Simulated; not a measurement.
**C3H4F4: inputs that go wrong**

3 inputs were typed for C3H4F4. Each is run as it stands; the log then has to tell whether the result can be used.

The runs use an electronic-structure code, Gaussian basis; the settings change from run to run.

## 1. The geometry

An earlier PBE0-D4 in a triple-zeta def2 set relaxation fixed the geometry.

SMILES `FCC(F)(F)CF`, 11 atoms, charge 0, spin multiplicity 1.

Atoms are counted from 1 here; the program's logs count them from 0.

Bond lengths: F1–C2 1.372 Å, C2–C3 1.513 Å, C2–H8 1.092 Å, C2–H9 1.093 Å, C3–F4 1.358 Å, C3–F5 1.358 Å, C3–C6 1.513 Å, C6–F7 1.372 Å, C6–H10 1.093 Å, C6–H11 1.092 Å. Angles: F1–C2–C3 109.5°, F1–C2–H8 109.3°, F1–C2–H9 109.4°, C3–C2–H8 109.3°, C3–C2–H9 108.8°, H8–C2–H9 110.5°, C2–C3–F4 110.0°, C2–C3–F5 107.0°, C2–C3–C6 115.2°, F4–C3–F5 107.4°, F4–C3–C6 107.0°, F5–C3–C6 110.0°, C3–C6–F7 109.5°, C3–C6–H10 108.8°, C3–C6–H11 109.3°, F7–C6–H10 109.4°, F7–C6–H11 109.3°, H10–C6–H11 110.5°.

## 2. Try 1

The input, in.yaml:

```yaml
crystal:
  periodic: [false, false, false]
  atoms:
    - {symbol: F, position_ang: [1.831641, -0.798581, 0.095111]}
    - {symbol: C, position_ang: [1.063919, -0.037245, -0.749926]}
    - {symbol: C, position_ang: [-0.395263, -0.184060, -0.377196]}
    - {symbol: F, position_ang: [-0.799014, -1.465103, -0.575404]}
    - {symbol: F, position_ang: [-1.102740, 0.601673, -1.228947]}
    - {symbol: C, position_ang: [-0.733300, 0.168936, 1.054874]}
    - {symbol: F, position_ang: [-0.327584, 1.453119, 1.318274]}
    - {symbol: H, position_ang: [1.356909, 1.010465, -0.657909]}
    - {symbol: H, position_ang: [1.202332, -0.383961, -1.776776]}
    - {symbol: H, position_ang: [-1.814975, 0.095478, 1.190393]}
    - {symbol: H, position_ang: [-0.216625, -0.517818, 1.728204]}
basis:
  gaussian: {orbitals: 6-31G, final_grid: {core_spheres: 1, valence_spheres: 1, degree: 5}}
hamiltonian: {xc: {name: PBE}}
output: {forces: true}
```

Launch:

```
$ dft run in.yaml --threads 4 --pin off --events-out ev --progress --plain --max-ram 11315MiB
```

Standard output, cut to the lines that bear on the results:

```text
Functional definition: PBE
  name "PBE"
  cite "Perdew, Burke & Ernzerhof, Phys. Rev. Lett. 77, 3865 (1996) doi:10.1103/PhysRevLett.77.3865"
  parent pbe
[...]
809 factors; integrals over basis functions are off by at most 1.8e-4 eV
[...]
mean field -13985.32093702 eV, -513.9510648444 hartree, gradient 8.7e-5 eV, S^2 0.000000; 0 other end points of the search recorded, 0 dependent functions left out
[...]
reference -13985.32099236 eV, -513.9510668783 hartree; 29, 29 occupied and 42, 42 virtual orbitals, 809 factors
Total energy: -13985.32099236 eV, -513.9510668783 hartree
Atom 0 at     1.831641    -0.798581     0.095111 Å, force    -4.884611     4.236681    -3.922623 eV/Å
Atom 1 at     1.063919    -0.037245    -0.749926 Å, force    -8.623478    -2.519128     4.583787 eV/Å
Atom 2 at    -0.395263    -0.184060    -0.377196 Å, force     4.781212     2.130854     4.517209 eV/Å
Atom 3 at    -0.799014    -1.465103    -0.575404 Å, force     3.427609     6.617972     0.408153 eV/Å
Atom 4 at    -1.102740     0.601673    -1.228947 Å, force     3.039849    -3.735501     5.702373 eV/Å
Atom 5 at    -0.733300     0.168936     1.054874 Å, force     3.441631     0.208167    -9.474960 eV/Å
Atom 6 at    -0.327584     1.453119     1.318274 Å, force    -1.524457    -7.091647    -2.134337 eV/Å
Atom 7 at     1.356909     1.010465    -0.657909 Å, force     0.270023    -1.764315    -0.422110 eV/Å
Atom 8 at     1.202332    -0.383961    -1.776776 Å, force    -0.048746    -0.676697     1.715954 eV/Å
Atom 9 at    -1.814975     0.095478     1.190393 Å, force     1.267412     1.219118    -0.567815 eV/Å
Atom 10 at    -0.216625    -0.517818     1.728204 Å, force    -1.146443     1.374497    -0.405631 eV/Å
Dipole moment:     0.020013     0.008960     0.019072 e Å
```

Wall time 0.4 s (4 threads of Arm Neoverse V2, shared host).

**Diagnosis.** The run converged, but a converged run isn't a right one. The integration grid is far too coarse. Its energy carries the error of the grid. Cure: drop final_grid and take the default grid.

## 3. Try 2

The input, in.yaml:

```yaml
crystal:
  periodic: [false, false, false]
  atoms:
    - {symbol: F, position_ang: [1.831641, -0.798581, 0.095111]}
    - {symbol: C, position_ang: [1.063919, -0.037245, -0.749926]}
    - {symbol: C, position_ang: [-0.395263, -0.184060, -0.377196]}
    - {symbol: F, position_ang: [-0.799014, -1.465103, -0.575404]}
    - {symbol: F, position_ang: [-1.102740, 0.601673, -1.228947]}
    - {symbol: C, position_ang: [-0.733300, 0.168936, 1.054874]}
    - {symbol: F, position_ang: [-0.327584, 1.453119, 1.318274]}
    - {symbol: H, position_ang: [1.356909, 1.010465, -0.657909]}
    - {symbol: H, position_ang: [1.202332, -0.383961, -1.776776]}
    - {symbol: H, position_ang: [-1.814975, 0.095478, 1.190393]}
    - {symbol: H, position_ang: [-0.216625, -0.517818, 1.728204]}
basis:
  gaussian: {orbitals: def2-TZVPPP}
total_charge: -1
magnetization: {spin_polarized: true, initial_magnetization: 1}
hamiltonian: {xc: {name: B3LYP}}
output: {forces: true}
```

Same command.

Standard output:

```text
Error: <dir> can't be read: No such file or directory (os error 2)
```

Run time: 0.05 s. Hardware: 4 threads of Arm Neoverse V2, shared host.

**Diagnosis.** Nothing was computed: the input was turned down at the start. Its message: «<dir> can't be read: No such file or directory (os error 2)» The basis set isn't in the library under that name. What to do: name a listed orbital basis. The input also asks for charge -1 and multiplicity 2, not those of the species named; set them back first.

## 4. Try 3

The input, in.yaml:

```yaml
crystal:
  periodic: [false, false, false]
  atoms:
    - {symbol: F, position_ang: [1.834718, -0.816685, 0.084299]}
    - {symbol: C, position_ang: [1.098281, -0.003640, -0.753434]}
    - {symbol: C, position_ang: [-0.420335, -0.190565, -0.394965]}
    - {symbol: F, position_ang: [-0.776709, -1.456166, -0.562707]}
    - {symbol: F, position_ang: [-1.117132, 0.572442, -1.246200]}
    - {symbol: C, position_ang: [-0.672419, 0.215650, 1.039411]}
    - {symbol: F, position_ang: [-0.336292, 1.435825, 1.263743]}
    - {symbol: H, position_ang: [1.348259, 1.051241, -0.658511]}
    - {symbol: H, position_ang: [1.189483, -0.346127, -1.745083]}
    - {symbol: H, position_ang: [-1.769695, 0.093781, 1.188550]}
    - {symbol: H, position_ang: [-0.229150, -0.508287, 1.684947]}
basis:
  gaussian: {orbitals: aug-cc-pVDZ}
magnetization: {spin_polarized: true, initial_magnetization: 1}
hamiltonian: {xc: {name: B97M-V}}
output: {forces: true}
```

Same command.

Standard output:

```text
Error: a molecule whose nuclei and cores have a total charge of 58 cannot have a net charge of 0 together with 1 unpaired electrons
```

It took 0.05 s on 4 threads of Arm Neoverse V2, shared host.

**Diagnosis.** Refused before any calculation. The number of unpaired electrons doesn't fit the electron count. Its coordinates are also moved off the relaxed structure (shortest distance 1.05 Å, against 1.09 Å), and have to be restored too. Cure: make charge and initial_magnetization agree: an even electron count takes an even number of unpaired electrons.

## 5. Summary

```tsv
try	level	ended	cause	time
1	PBE/6-31G	converged	the integration grid is far too coarse	0.4 s
2	B3LYP/def2-TZVPPP	refused	the basis set isn't in the library under that name	0.05 s
3	B97M-V/aug-cc-pVDZ	refused	the number of unpaired electrons doesn't fit the electron count	0.05 s
```

**Reading.** 1 converged, 2 refused. A refusal costs next to no computing time. The dangerous case is the input that converges on a wrong geometry, charge, spin, basis or grid: often only a look at the input shows it.
